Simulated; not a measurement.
# NbB2 under changes of volume

One of the cells (9.089 Å³/atom); the others are scaled copies at fixed shape and fractional positions:

```
Nb B
1.0
     3.08600    0.00000    0.00000
    -1.54300    2.67255    0.00000
     0.00000    0.00000    3.30600
Nb B
1 2
Direct
  0.00000 0.00000 0.00000
  0.66667 0.33333 0.50000
  0.33333 0.66667 0.50000
```

- Program: an electronic-structure code
- Functional: RPBE
- Dispersion: D3(BJ)
- Potentials or basis: JTH PAW
- Cutoff: 1170 eV (not typed: the program's choice for these potentials)
- k mesh: 10 × 10 × 8
- Occupations: methfessel-paxton, width 0.1 eV
- Spin: no spin polarisation

```tsv
volume (Å³/atom)	energy over the lowest point (meV/atom)	pressure (GPa)
8.543	0.00	-15.0
8.725	20.81	-21.5
8.907	48.59	-27.3
9.089	82.64	-32.6
9.271	122.32	-37.3
9.452	167.05	-41.5
9.634	?	?
```

Problem. What does the run at 9.634 Å³/atom give?

Solution. Energy over the lowest point 216.30 meV/atom; pressure -45.3 GPa.

Worked out: A Birch-Murnaghan fit of order 3 (a polynomial in V^(-2/3)) to the other rows has no minimum within the range. 

Energies are extrapolated to zero smearing.

Caveats: pairwise dispersion overbinds metals, which lowers pressure and volume.

Time and hardware: 7 timed runs behind this (RPBE+D3(BJ) single point; inputs of 3 atoms) took 2.1 to 2.7 s of wall time each (median 2.2 s), on 2 threads of Intel Xeon Platinum 8488C (Sapphire Rapids). The hosts were shared, and the program was a development build.
